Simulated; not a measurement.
# PbS: stress in a strained cell

PbS is deformed so: zz strain of +1 %. What stress and forces result, by LAPW, PAW and all-electron datasets made for the crystal?

Method: DFT PBEsol, scalar-relativistic.

## (1) The structure to begin with

It takes space group C2/m (No. 12, monoclinic). Conventional cell: a = 5.881 Å, b = 5.800 Å, c = 11.759 Å, α = 90.00°, β = 95.27°, γ = 90.00°. Pb (site symmetry m) has 5 S at 2.75 to 2.98 Å as nearest neighbours. S (site symmetry m) is surrounded by 5 Pb at 2.75 to 2.98 Å.

Coordinates:

```cif
data_structure
_symmetry_space_group_name_H-M 'C2/m'
_symmetry_Int_Tables_number 12
_cell_length_a 5.8810
_cell_length_b 5.8000
_cell_length_c 11.7590
_cell_angle_alpha 90.000
_cell_angle_beta 95.270
_cell_angle_gamma 90.000
_cell_volume 399.40
loop_
_atom_site_label
_atom_site_type_symbol
_atom_site_symmetry_multiplicity
_atom_site_Wyckoff_symbol
_atom_site_fract_x
_atom_site_fract_y
_atom_site_fract_z
_atom_site_occupancy
Pb1 Pb 4 i 0.27560 0.50000 0.63638 1
S1 S 4 i 0.76840 0.50000 0.59860 1
```

The file gives the conventional cell by its symmetry; the runs use the cell typed in the input.

Atoms are numbered in the order of the input: Pb1, Pb2, S3, S4.

## (2) The deformed structure

Space group C2/m before, C2/m after.

## (3) Full-potential LAPW

input.yaml reads:

```yaml
crystal:
  lattice:
    - [2.9405, -2.9, 0.0]
    - [2.9405, 2.9, 0.0]
    - [-1.08005, 0.0, 11.8263829]
  atoms:
    - { symbol: Pb, position: [0.7756, 0.7756, 0.63638] }
    - { symbol: Pb, position: [0.2244, 0.2244, 0.36362] }
    - { symbol: S, position: [0.2684, 0.2684, 0.5986] }
    - { symbol: S, position: [0.7316, 0.7316, 0.4014] }
kpoints:
  mp_grid: { grid: [7, 7, 3] }
  band_path:
    path:
      - [0.0, 0.0, 0.0]
      - [-0.4951888857, 0.4951888857, 0.0]
      - [-0.5048111143, -0.4951888857, 0.0]
      - [-0.5, -0.5, 0.0]
      - [0.0, 0.0, 0.0]
      - [-0.5, -0.5, 0.5]
      - [-0.5158540567, -0.4841459433, 0.5]
      - [-0.4841459433, 0.4841459433, 0.5]
      - [0.0, 0.0, 0.5]
    npoints: 5
scf:
  occupations: { method: fermi_dirac, width: 0.01 }
hamiltonian:
  xc: pbesol
  pseudopotentials: { kind: all_electron, lapw: { basis_error: 0.0005 } }
output:
  forces: true
  stress: true
  eigenvalues: true
```

Run with:

```console
$ dft run input.yaml --threads 1 --pin off --max-ram 6144MiB --backend cpu --events-out ev --progress --plain --runs-dir out
```

Output (excerpt; [...] marks lines left out):

```text
LAPW: plane waves up to 7.602 Å⁻¹, error target 5.0e-4 eV per atom; small_component_spin mean_spin; S in spheres of 1.213 Å, 14 of its electrons in bands, Dirac shells []; Pb in spheres of 1.566 Å, 36 of its electrons in bands, Dirac shells []
[...]
Pseudopotentials: kind: all_electron
Pseudopotential: Pb, LAPW, valence charge 36, Koelling and Harmon's equation, gaussian nucleus
Pseudopotential: S, LAPW, valence charge 14, Koelling and Harmon's equation, gaussian nucleus
Functional definition: PBEsol
[...]
Crystal: 4 atoms, lattice volume = 201.698 Å³
Basis set: ecut = 220.20643171237154 eV, 1449 PW (Γ), exchange–correlation at level 2
Bands: 60, of which v1, the nominal top of the filled ones, is band 50 counted from 1 (49 counted from 0)
Symmetry: 4 space group operations
Space group: C2/m (ITA 12), of the structure as read, at distance tolerance 5.9e-5 Å
k-points: 44 of 147
[...]
SCF iter   1: F=—  HF=-1157524.323032 eV  |F-HF|=—  |Δ(HF+E_count)|=         —  Δρ=2.61e-2  dr2=4.24e0  ethr=4.24e-3  ⟨swp⟩=2.0  Hψ=16928  notcnv=0
[...]
the basis was enlarged: its passes take 681.2 KiB over the memory plan, 1 of 1 planned eigensolver slots
[...]
SCF iter   9: F=-1157523.010148 eV  HF=-1157523.010148 eV  |F-HF|=1.09e-8  |Δ(HF+E_count)|=   2.81e-7  Δρ=2.40e-6  dr2=1.72e-8  ethr=3.54e-10  ⟨swp⟩=3.0  Hψ=8165  notcnv=0
[...]
NSCF: frozen V_eff on 41 k-points
SCF converged after 9 iterations
Free energy (F): -1157523.010148 eV
[...]
E sigma→0 (E₀):  -1157523.010148 eV
Fermi energy:    4.142196 eV
[...]
--- Forces (eV/Å), atoms counted from 1 ---
  atom   1  Pb    -0.00101508     0.00000000    -0.76591175
  atom   2  Pb     0.00101508    -0.00000000     0.76591175
  atom   3  S     -0.00412576     0.00000000    -0.25984909
  atom   4  S      0.00412576    -0.00000000     0.25984909
[...]
--- Stress (GPa, compression-positive) ---
       -1.082975       0.000000      -0.010111
        0.000000      -0.249059       0.000000
       -0.010111       0.000000      -2.444490
  P = ⅓ Tr σ = -1.2588 GPa (-12.588 kbar)
--- Band table (eV; the first three rows and the last of 44) ---
[...]
```

Wall time 2 min (1 thread of Arm Neoverse V1, shared host); peak memory 0.72 GiB.

Read from it: pressure -1.26 GPa; gap 1.21 eV; largest force 0.766 eV/Å.

## (4) PAW with frozen cores

input.yaml reads:

```yaml
crystal:
  lattice:
    - [2.9405, -2.9, 0.0]
    - [2.9405, 2.9, 0.0]
    - [-1.08005, 0.0, 11.8263829]
  atoms:
    - { symbol: Pb, position: [0.7756, 0.7756, 0.63638] }
    - { symbol: Pb, position: [0.2244, 0.2244, 0.36362] }
    - { symbol: S, position: [0.2684, 0.2684, 0.5986] }
    - { symbol: S, position: [0.7316, 0.7316, 0.4014] }
kpoints:
  mp_grid: { grid: [7, 7, 3] }
scf:
  occupations: { method: fermi_dirac, width: 0.01 }
hamiltonian:
  xc: pbesol
  pseudopotentials: { kind: paw }
output:
  forces: true
  stress: true
  eigenvalues: true
  efg: { contact_densities: true }
```

Run with:

```console
$ dft run input.yaml --threads 1 --pin off --max-ram 6144MiB --backend cpu --events-out ev --progress --plain --runs-dir out
```

Output:

```text
Pb: output.efg is read without spin–orbit coupling, which moves field gradients at and beside such atoms by some per cent and up to a factor of two; PAW files take it under magnetization.noncollinear and magnetization.spin_orbit
Engine: dft
Pseudopotentials: kind: paw
Pseudopotential: Pb, paw, valence charge 14, recommended cutoff 420 eV (normal)
Pseudopotential: S, paw, valence charge 6, recommended cutoff 420 eV (normal)
[... 1 set-up line as earlier in the session ...]
  exchange = pbesol_x
  correlation = pbesol_c
Crystal: 4 atoms, lattice volume = 201.698 Å³
Basis set: ecut = 420 eV, 3931 PW (Γ), exchange–correlation on 60×60×160 points (8 copies of the dense FFT grid, shifted against one another)
Bands: 24, of which v1, the nominal top of the filled ones, is band 20 counted from 1 (19 counted from 0)
[... 2 set-up lines as earlier in the session ...]
k-points: 44 of 147
Non-local potential: Pb, projectors of the file, l = 0: 2, l = 1: 2, l = 2: 2, l = 3: 2
Non-local potential: S, projectors of the file, l = 0: 2, l = 1: 2, l = 2: 2
PAW form: soft (Blöchl's): semilocal exchange-correlation on the pseudo side does not see the compensation charge
PAW frozen core: Pb, regenerated for the run's functional, and the local potential with it (the file was generated under x = pbe(κ = 0.804, μ = 0.2195149727645171), c = pbe(β = 0.06672455060314922))
PAW frozen core: S, regenerated for the run's functional, and the local potential with it (the file was generated under x = pbe(κ = 0.804, μ = 0.2195149727645171), c = pbe(β = 0.06672455060314922))
PAW one-centre angular grid: Pb, 590 points (default); XC on 64 Gauss nodes
PAW one-centre angular grid: S, 110 points (default); XC on 64 Gauss nodes
Initial density: superposition of atomic densities (neutral atoms: chi_scale 0, normalization atom), corrected by the library's trained network
Initial wavefunctions: pseudopotential atomic-orbital guess
Functional: x = pbesol(κ = 0.804, μ = 0.12345679012345678), c = pbesol(β = 0.046)
SCF iter   1: F=—  HF=-25281.332873 eV  |F-HF|=—  |Δ(HF+E_count)|=         —  Δρ=2.75e-3  dr2=3.26e-2  ethr=1.77e-3  ⟨swp⟩=8.0  Hψ=5745  notcnv=0
preconditioner: auto → Resta (q_TF=auto, 2.083 Å⁻¹)  ε∞=2.5  [insulator: Δε(μ)=1.204 eV  Ē_g=13.650 eV  σ=0.010 eV  W_gap=1.00  n_scr=26 (ndim 8)  ℏωp=16.5 eV  f_vac=0.435  D(μ)=0.00/eV (n_scr^D=0)  ε∞_Penn≈2.5]
SCF iter   2: F=—  HF=-25281.325957 eV  |F-HF|=—  |Δ(HF+E_count)|=   6.92e-3  Δρ=9.06e-4  dr2=5.86e-3  ethr=8.15e-5  ⟨swp⟩=2.0  Hψ=1863  notcnv=0
SCF iter   3: F=—  HF=-25281.325775 eV  |F-HF|=—  |Δ(HF+E_count)|=   1.83e-4  Δρ=4.66e-4  dr2=1.64e-3  ethr=1.46e-5  ⟨swp⟩=3.4  Hψ=1733  notcnv=0  defer=1
SCF iter   4: F=—  HF=-25281.325883 eV  |F-HF|=—  |Δ(HF+E_count)|=   1.09e-4  Δρ=1.56e-4  dr2=3.13e-4  ethr=4.10e-6  ⟨swp⟩=2.8  Hψ=1791  notcnv=0
SCF iter   5: F=—  HF=-25281.325994 eV  |F-HF|=—  |Δ(HF+E_count)|=   1.10e-4  Δρ=7.05e-5  dr2=5.36e-5  ethr=7.83e-7  ⟨swp⟩=2.6  Hψ=1550  notcnv=0  defer=1
SCF iter   6: F=—  HF=-25281.326118 eV  |F-HF|=—  |Δ(HF+E_count)|=   1.25e-4  Δρ=2.63e-5  dr2=4.11e-6  ethr=1.34e-7  ⟨swp⟩=2.5  Hψ=1707  notcnv=0
SCF iter   7: F=—  HF=-25281.326129 eV  |F-HF|=—  |Δ(HF+E_count)|=   1.08e-5  Δρ=5.50e-6  dr2=1.99e-7  ethr=1.03e-8  ⟨swp⟩=2.2  Hψ=1634  notcnv=0
SCF iter   8: F=-25281.326130 eV  HF=-25281.326130 eV  |F-HF|=3.12e-8  |Δ(HF+E_count)|=   7.58e-7  Δρ=1.32e-6  dr2=5.96e-9  ethr=2.50e-10  ⟨swp⟩=7.3  Hψ=5209  notcnv=0
SCF 1 converged in 8 iterations: F = -25281.326130 eV  dr2 = 5.96e-9
SCF converged after 8 iterations
Free energy (F): -25281.326130 eV
Harris-Foulkes:  -25281.326130 eV  (|F-HF|=3.12e-8)
Internal energy: -25281.326130 eV  (E = F + TS)
E sigma→0 (E₀):  -25281.326130 eV
Fermi energy:    2.563129 eV
--- Per-component energies (eV) ---
  E_band       = -342.855507
  E_kinetic    = 785.798207
  E_local      = -7349.632678  (includes V_loc(G=0)·N_el)
  E_nonlocal   = 761.631743
  E_hartree    = 3286.660536
  E_xc         = -629.128707
  E_vxc        = -438.364069  (∫ρ·V_xc dr)
  E_paw        = -21676.767437  (= ΣΔE_a)
  E_vpaw       = -675.607690  (= ΣTr[D̂ρ^β])
  E_aug_tail   = 0.000095  (compensation charges beyond the density's cutoff)
  E_ewald      = -460.136021
  E_core_change = 0.248132  (= ΣΔE_core)
  E_smearing   = -0.000000  (= −TS)
  E_closure    = 0.000000  (closes the sum)
  Σ components = -25281.326130   (vs F -25281.326130, Δ=0.00e0)
--- Forces (eV/Å), atoms counted from 1 ---
  atom   1  Pb    -0.00101802     0.00000000    -0.76689008
  atom   2  Pb     0.00101802    -0.00000000     0.76689008
  atom   3  S     -0.00412451     0.00000000    -0.25973136
  atom   4  S      0.00412451    -0.00000000     0.25973136
  max |Σ_I F_I| component: 1.11e-16 eV/Å
--- Stress (GPa, compression-positive) ---
       -1.087655       0.000000      -0.010140
        0.000000      -0.253530       0.000000
       -0.010140       0.000000      -2.447047
  P = ⅓ Tr σ = -1.2627 GPa (-12.627 kbar)
--- PAW observables at the nuclei: V_zz in 10²¹ V/m², potentials from the cell's mean, atoms counted from 1 ---
  atom   1  Pb V_zz =    -8.507874   η = 0.7187   by run symmetry: allowed
            electrostatic potential = -17470.747980 V   contact ρ = 16511887.770440 e/Å³
  atom   2  Pb V_zz =    -8.507874   η = 0.7187   by run symmetry: allowed
            electrostatic potential = -17470.747980 V   contact ρ = 16511887.770440 e/Å³
  atom   3  S  V_zz =    -0.244693   η = 0.7708   by run symmetry: allowed
            electrostatic potential = -1629.316731 V   contact ρ = 19702.853242 e/Å³
  atom   4  S  V_zz =    -0.244693   η = 0.7708   by run symmetry: allowed
            electrostatic potential = -1629.316731 V   contact ρ = 19702.853242 e/Å³
--- Band table (eV; the first three rows and the last of 44) ---
  k-point 0: bands = ["-14.3657", "-14.2847", "-14.2795", "-14.2712", "-14.2460", "-14.2420", "-14.2292", "-14.2220", "-14.2215", "-14.2153", "-10.8198", "-9.3839", "-5.1411", "-3.6125", "-1.2912", "-0.6038", "-0.4618", "0.4820", "0.6013", "1.9432", "3.2610", "5.0391", "6.8061", "7.1046"]
  k-point 1: bands = ["-14.3657", "-14.2847", "-14.2795", "-14.2712", "-14.2460", "-14.2420", "-14.2292", "-14.2220", "-14.2215", "-14.2153", "-10.8198", "-9.3839", "-5.1412", "-3.6122", "-1.2900", "-0.6038", "-0.4618", "0.4820", "0.6013", "1.9431", "3.1776", "5.4670", "6.6731", "6.8062"]
  k-point 2: bands = ["-14.3556", "-14.2829", "-14.2717", "-14.2626", "-14.2468", "-14.2429", "-14.2356", "-14.2258", "-14.2255", "-14.2171", "-10.6967", "-9.3357", "-5.4138", "-3.9846", "-1.2492", "-0.4045", "-0.2926", "0.6691", "0.9403", "1.7946", "3.4423", "5.1537", "5.9327", "6.6029"]
  k-point 43: bands = ["-14.3622", "-14.3590", "-14.2670", "-14.2625", "-14.2478", "-14.2478", "-14.2313", "-14.2253", "-14.1938", "-14.1936", "-9.1911", "-9.1434", "-5.1205", "-5.0731", "-2.2497", "-1.9284", "-0.9394", "-0.6110", "0.3761", "0.4676", "5.1701", "5.5147", "6.5437", "6.5680"]
```

Run time: 16 s. Hardware: 1 thread of Arm Neoverse V1, shared host; peak memory 0.52 GiB.

Read from it: pressure -1.26 GPa; gap on the k mesh 1.23 eV (an odd mesh misses the zone boundary); largest force 0.767 eV/Å; Vzz Pb1 -8.51 (η = 0.72), S3 -0.24 (η = 0.77) (10²¹ V/m²).

## (5) All-electron PAW on datasets made for the crystal

Edit input.yaml of step 4 so:

```diff
@@ -16,3 +16,3 @@
   xc: pbesol
-  pseudopotentials: { kind: paw }
+  pseudopotentials: { kind: all_electron, datasets: crystal }
 output:
```

Run with:

```console
$ dft run input.yaml --threads 1 --pin off --max-ram 6144MiB --backend cpu --events-out ev --progress --plain --runs-dir out
```

Output:

```text
hamiltonian.pseudopotentials.datasets: crystal makes datasets for this crystal and solves the spheres of its atoms anew in each pass: cutoff 240.0 eV, the density's 960.0 eV; for an error of 0.50 meV an atom under PBE, 2.0 meV for the cell; an energy difference from a run of another recipe may be off by several times the error for the cell, under r2SCAN by more, where some 0.1 meV an atom stays at smaller errors; S in spheres of 1.376 Å, 6 of its electrons in bands; Pb in spheres of 1.376 Å, 14 of its electrons in bands
Pb: output.efg is read without spin–orbit coupling, which moves field gradients at and beside such atoms by some per cent and up to a factor of two; PAW files take it under magnetization.noncollinear and magnetization.spin_orbit
[... 2 set-up lines as earlier in the session ...]
Pseudopotential: Pb, paw, valence charge 14, recommended cutoff 240 eV (normal), Koelling and Harmon's equation, gaussian nucleus
Pseudopotential: S, paw, valence charge 6, recommended cutoff 240 eV (normal), Koelling and Harmon's equation, gaussian nucleus
[... 3 set-up lines as earlier in the session ...]
Crystal: 4 atoms, lattice volume = 201.698 Å³
Basis set: ecut = 240 eV, 1713 PW (Γ), exchange–correlation on 48×48×128 points (8 copies of the dense FFT grid, shifted against one another)
Bands: 24, of which v1, the nominal top of the filled ones, is band 20 counted from 1 (19 counted from 0)
[... 2 set-up lines as earlier in the session ...]
k-points: 44 of 147
Non-local potential: Pb, projectors of the file, l = 0: 1, l = 1: 1, l = 2: 2
Non-local potential: S, projectors of the file, l = 0: 1, l = 1: 1, l = 2: 2
[... 1 set-up line as earlier in the session ...]
PAW one-centre angular grid: Pb, 590 points (default); XC on its mesh's 1809 points in the sphere
PAW one-centre angular grid: S, 110 points (default); XC on its mesh's 1989 points in the sphere
Initial density: superposition of atomic densities (neutral atoms: chi_scale 0, normalization atom)
[... 2 set-up lines as earlier in the session ...]
iter 1 solved again at ethr=1.18e-2 eV; its pass at ethr=1.00e-1 eV (dr2=4.73e0 eV) is discarded
SCF iter   1: F=—  HF=-1157524.254225 eV  |F-HF|=—  |Δ(HF+E_count)|=         —  Δρ=2.76e-2  dr2=4.65e0  ethr=1.18e-2  ⟨swp⟩=2.9  Hψ=5077  notcnv=0
preconditioner: auto → Resta (q_TF=auto, 2.083 Å⁻¹)  ε∞=2.5  [insulator: Δε(μ)=2.395 eV  Ē_g=13.650 eV  σ=0.010 eV  W_gap=1.00  n_scr=26 (ndim 8)  ℏωp=16.5 eV  f_vac=0.405  D(μ)=0.00/eV (n_scr^D=0)  ε∞_Penn≈2.5  vacuum switching on, ρ_ref=1.4e-2 e/Å³]
iter 2 solved again at ethr=5.30e-4 eV; its pass at ethr=1.16e-2 eV (dr2=2.12e-1 eV) is discarded
SCF iter   2: F=—  HF=-1157523.045466 eV  |F-HF|=—  |Δ(HF+E_count)|=    1.21e0  Δρ=1.04e-2  dr2=2.14e-1  ethr=5.30e-4  ⟨swp⟩=4.0  Hψ=5359  notcnv=0  defer=4
SCF iter   3: F=—  HF=-1157523.008431 eV  |F-HF|=—  |Δ(HF+E_count)|=   3.70e-2  Δρ=5.46e-3  dr2=6.10e-2  ethr=5.30e-4  ⟨swp⟩=2.7  Hψ=2146  notcnv=0  defer=4
SCF iter   4: F=—  HF=-1157523.006096 eV  |F-HF|=—  |Δ(HF+E_count)|=   2.33e-3  Δρ=1.03e-3  dr2=3.80e-3  ethr=1.53e-4  ⟨swp⟩=5.0  Hψ=2640  notcnv=0  defer=21
SCF iter   5: F=—  HF=-1157523.010534 eV  |F-HF|=—  |Δ(HF+E_count)|=   4.44e-3  Δρ=3.60e-4  dr2=3.29e-4  ethr=9.50e-6  ⟨swp⟩=5.1  Hψ=3265  notcnv=0  defer=28
SCF iter   6: F=—  HF=-1157523.010749 eV  |F-HF|=—  |Δ(HF+E_count)|=   2.15e-4  Δρ=1.40e-4  dr2=5.50e-5  ethr=8.23e-7  ⟨swp⟩=3.7  Hψ=2414  notcnv=0  defer=26
SCF iter   7: F=—  HF=-1157523.010820 eV  |F-HF|=—  |Δ(HF+E_count)|=   7.08e-5  Δρ=1.71e-5  dr2=9.11e-7  ethr=1.38e-7  ⟨swp⟩=3.8  Hψ=2511  notcnv=0  defer=19
SCF iter   8: F=-1157523.010820 eV  HF=-1157523.010820 eV  |F-HF|=4.73e-8  |Δ(HF+E_count)|=   8.68e-8  Δρ=6.14e-6  dr2=6.81e-8  ethr=2.28e-9  ⟨swp⟩=3.9  Hψ=2911  notcnv=0  defer=11
SCF 1 converged in 8 iterations: F = -1157523.010822 eV  dr2 = 6.81e-8
  Residual-converged pass: ⟨swp⟩=5.0  Hψ=3285  notcnv=0  max |occ|·‖R‖ = 6.5e-6 eV (tolerance 6.7e-6 eV)  dr2=6.99e-8  dr2_onsite=7.07e-8  max |Δocc| = 0.0e0
SCF converged after 8 iterations
Free energy (F): -1157523.010822 eV
Harris-Foulkes:  -1157523.010822 eV  (|F-HF|=4.73e-8)
Internal energy: -1157523.010822 eV  (E = F + TS)
E sigma→0 (E₀):  -1157523.010822 eV
Past the cutoff: the bands carry plane waves up to 1.75 times it, of which those up to 1.5 times it add -0.000380 eV an atom, each by itself; the spheres take 0.000639 eV an atom off the energy for waves past 1.75 times it
By the cutoff:   a pressure is off by up to 0.006 GPa (1.2 times the spheres' own share and the shells' term, over an atom's volume, and 0.004 GPa: a bound that held against runs at twice the plane waves)
Past the cutoffs: a stress includes 0.0012 GPa for waves and charges beyond them, in addition to the slope of what the spheres take
In the spheres:  the bands' charges fall short by 8.3e-7 e at most (sound up to 1e-3)
Fermi energy:    4.142159 eV
--- Per-component energies (eV) ---
  The terms above E_closure are by the made datasets' own strengths, without shells solved beside the bands.
--- Forces (eV/Å), atoms counted from 1 ---
  atom   1  Pb    -0.00101636     0.00000000    -0.76556103
  atom   2  Pb     0.00101636    -0.00000000     0.76556103
  atom   3  S     -0.00412300     0.00000000    -0.25965534
  atom   4  S      0.00412300    -0.00000000     0.25965534
  max |Σ_I F_I| component: 5.55e-17 eV/Å
--- Stress (GPa, compression-positive) ---
       -1.083291       0.000000      -0.010128
        0.000000      -0.249230       0.000000
       -0.010128       0.000000      -2.443854
  P = ⅓ Tr σ = -1.2588 GPa (-12.588 kbar)
--- PAW observables at the nuclei: V_zz in 10²¹ V/m², potentials from the cell's mean, atoms counted from 1 ---
  atom   1  Pb V_zz =    -8.331083   η = 0.7511   by run symmetry: allowed
            electrostatic potential = -17467.598114 V   contact ρ = 16500412.924085 e/Å³
  atom   2  Pb V_zz =    -8.331083   η = 0.7511   by run symmetry: allowed
            electrostatic potential = -17467.598114 V   contact ρ = 16500412.924085 e/Å³
  atom   3  S  V_zz =    -0.244823   η = 0.7603   by run symmetry: allowed
            electrostatic potential = -1627.864546 V   contact ρ = 19720.797221 e/Å³
  atom   4  S  V_zz =    -0.244823   η = 0.7603   by run symmetry: allowed
            electrostatic potential = -1627.864546 V   contact ρ = 19720.797221 e/Å³
--- Band table (eV; the first three rows and the last of 44) ---
  k-point 0: bands = ["-12.7915", "-12.7106", "-12.7055", "-12.6972", "-12.6712", "-12.6681", "-12.6557", "-12.6480", "-12.6472", "-12.6413", "-9.2408", "-7.8058", "-3.5610", "-2.0329", "0.2870", "0.9744", "1.1165", "2.0600", "2.1795", "3.5215", "4.8406"]
  k-point 1: bands = ["-12.7915", "-12.7106", "-12.7055", "-12.6972", "-12.6712", "-12.6681", "-12.6557", "-12.6480", "-12.6472", "-12.6413", "-9.2408", "-7.8058", "-3.5611", "-2.0326", "0.2882", "0.9744", "1.1165", "2.0600", "2.1795", "3.5214", "4.7573"]
  k-point 2: bands = ["-12.7814", "-12.7088", "-12.6977", "-12.6886", "-12.6720", "-12.6690", "-12.6620", "-12.6521", "-12.6509", "-12.6431", "-9.1178", "-7.7575", "-3.8338", "-2.4051", "0.3291", "1.1737", "1.2857", "2.2472", "2.5186", "3.3729", "5.0221"]
  k-point 43: bands = ["-12.7880", "-12.7855", "-12.6921", "-12.6885", "-12.6742", "-12.6735", "-12.6565", "-12.6514", "-12.6198", "-12.6197", "-7.6129", "-7.5653", "-3.5407", "-3.4933", "-0.6713", "-0.3500", "0.6390", "0.9673", "1.9543", "2.0458", "6.7493"]
```

Wall time 19 s (1 thread of Arm Neoverse V1, shared host); peak memory 0.72 GiB.

In short: pressure -1.26 GPa; gap on the k mesh 1.24 eV (an odd mesh misses the zone boundary); largest force 0.766 eV/Å; Vzz Pb1 -8.33 (η = 0.75), S3 -0.24 (η = 0.76) (10²¹ V/m²).

## (6) Side by side

Stress (GPa, compression positive):

```
          method     xx     yy     zz    yz     xz    xy
            LAPW  -1.08  -0.25  -2.44  0.00  -0.01  0.00
             PAW  -1.09  -0.25  -2.45  0.00  -0.01  0.00
crystal datasets  -1.08  -0.25  -2.44  0.00  -0.01  0.00
```

Forces (eV/Å):

```
atom  LAPW x  LAPW y  LAPW z   PAW x  PAW y   PAW z  crystal datasets x  crystal datasets y  crystal datasets z
 Pb1  -0.001   0.000  -0.766  -0.001  0.000  -0.767              -0.001               0.000              -0.766
 Pb2   0.001   0.000   0.766   0.001  0.000   0.767               0.001               0.000               0.766
  S3  -0.004   0.000  -0.260  -0.004  0.000  -0.260              -0.004               0.000              -0.260
  S4   0.004   0.000   0.260   0.004  0.000   0.260               0.004               0.000               0.260
```

```
          method  pressure (GPa)  gap on the k mesh (eV)  largest force (eV/Å)  Vzz Pb1 (10²¹ V/m²)  Vzz S3 (10²¹ V/m²)  SCF cycles, all passes
            LAPW           -1.26                    1.24                 0.766                    –                   –                       9
             PAW           -1.26                    1.23                 0.767                -8.51               -0.24                       8
crystal datasets           -1.26                    1.24                 0.766                -8.33               -0.24                       8
```

## (7) Results

| quantity | value |
| --- | --- |
| pressure | LAPW -1.26, PAW -1.26, crystal datasets -1.26 GPa |
| largest shear or deviatoric stress (LAPW) | 1.19 GPa |

The largest part of the stress beyond the pressure is 1.19 GPa in size, in the zz component; the atoms are carried along and not relaxed. No run of the undeformed cell stands beside it, so the pressure holds what the given cell had before the change. PAW: stress within 0.01 GPa of LAPW, forces within 1 meV/Å. Crystal datasets: stress within 0.01 GPa of LAPW, forces within 1 meV/Å. Spin-orbit coupling is left out, though the cell holds Pb; in elements this heavy it can shift bands and gaps by tenths of an eV.

These are semilocal Kohn-Sham gaps, which aren't the measured quantity. Such gaps usually fall short of the measured ones; spin-orbit coupling, left out here, narrows gaps with Pb, so the two errors partly cancel.
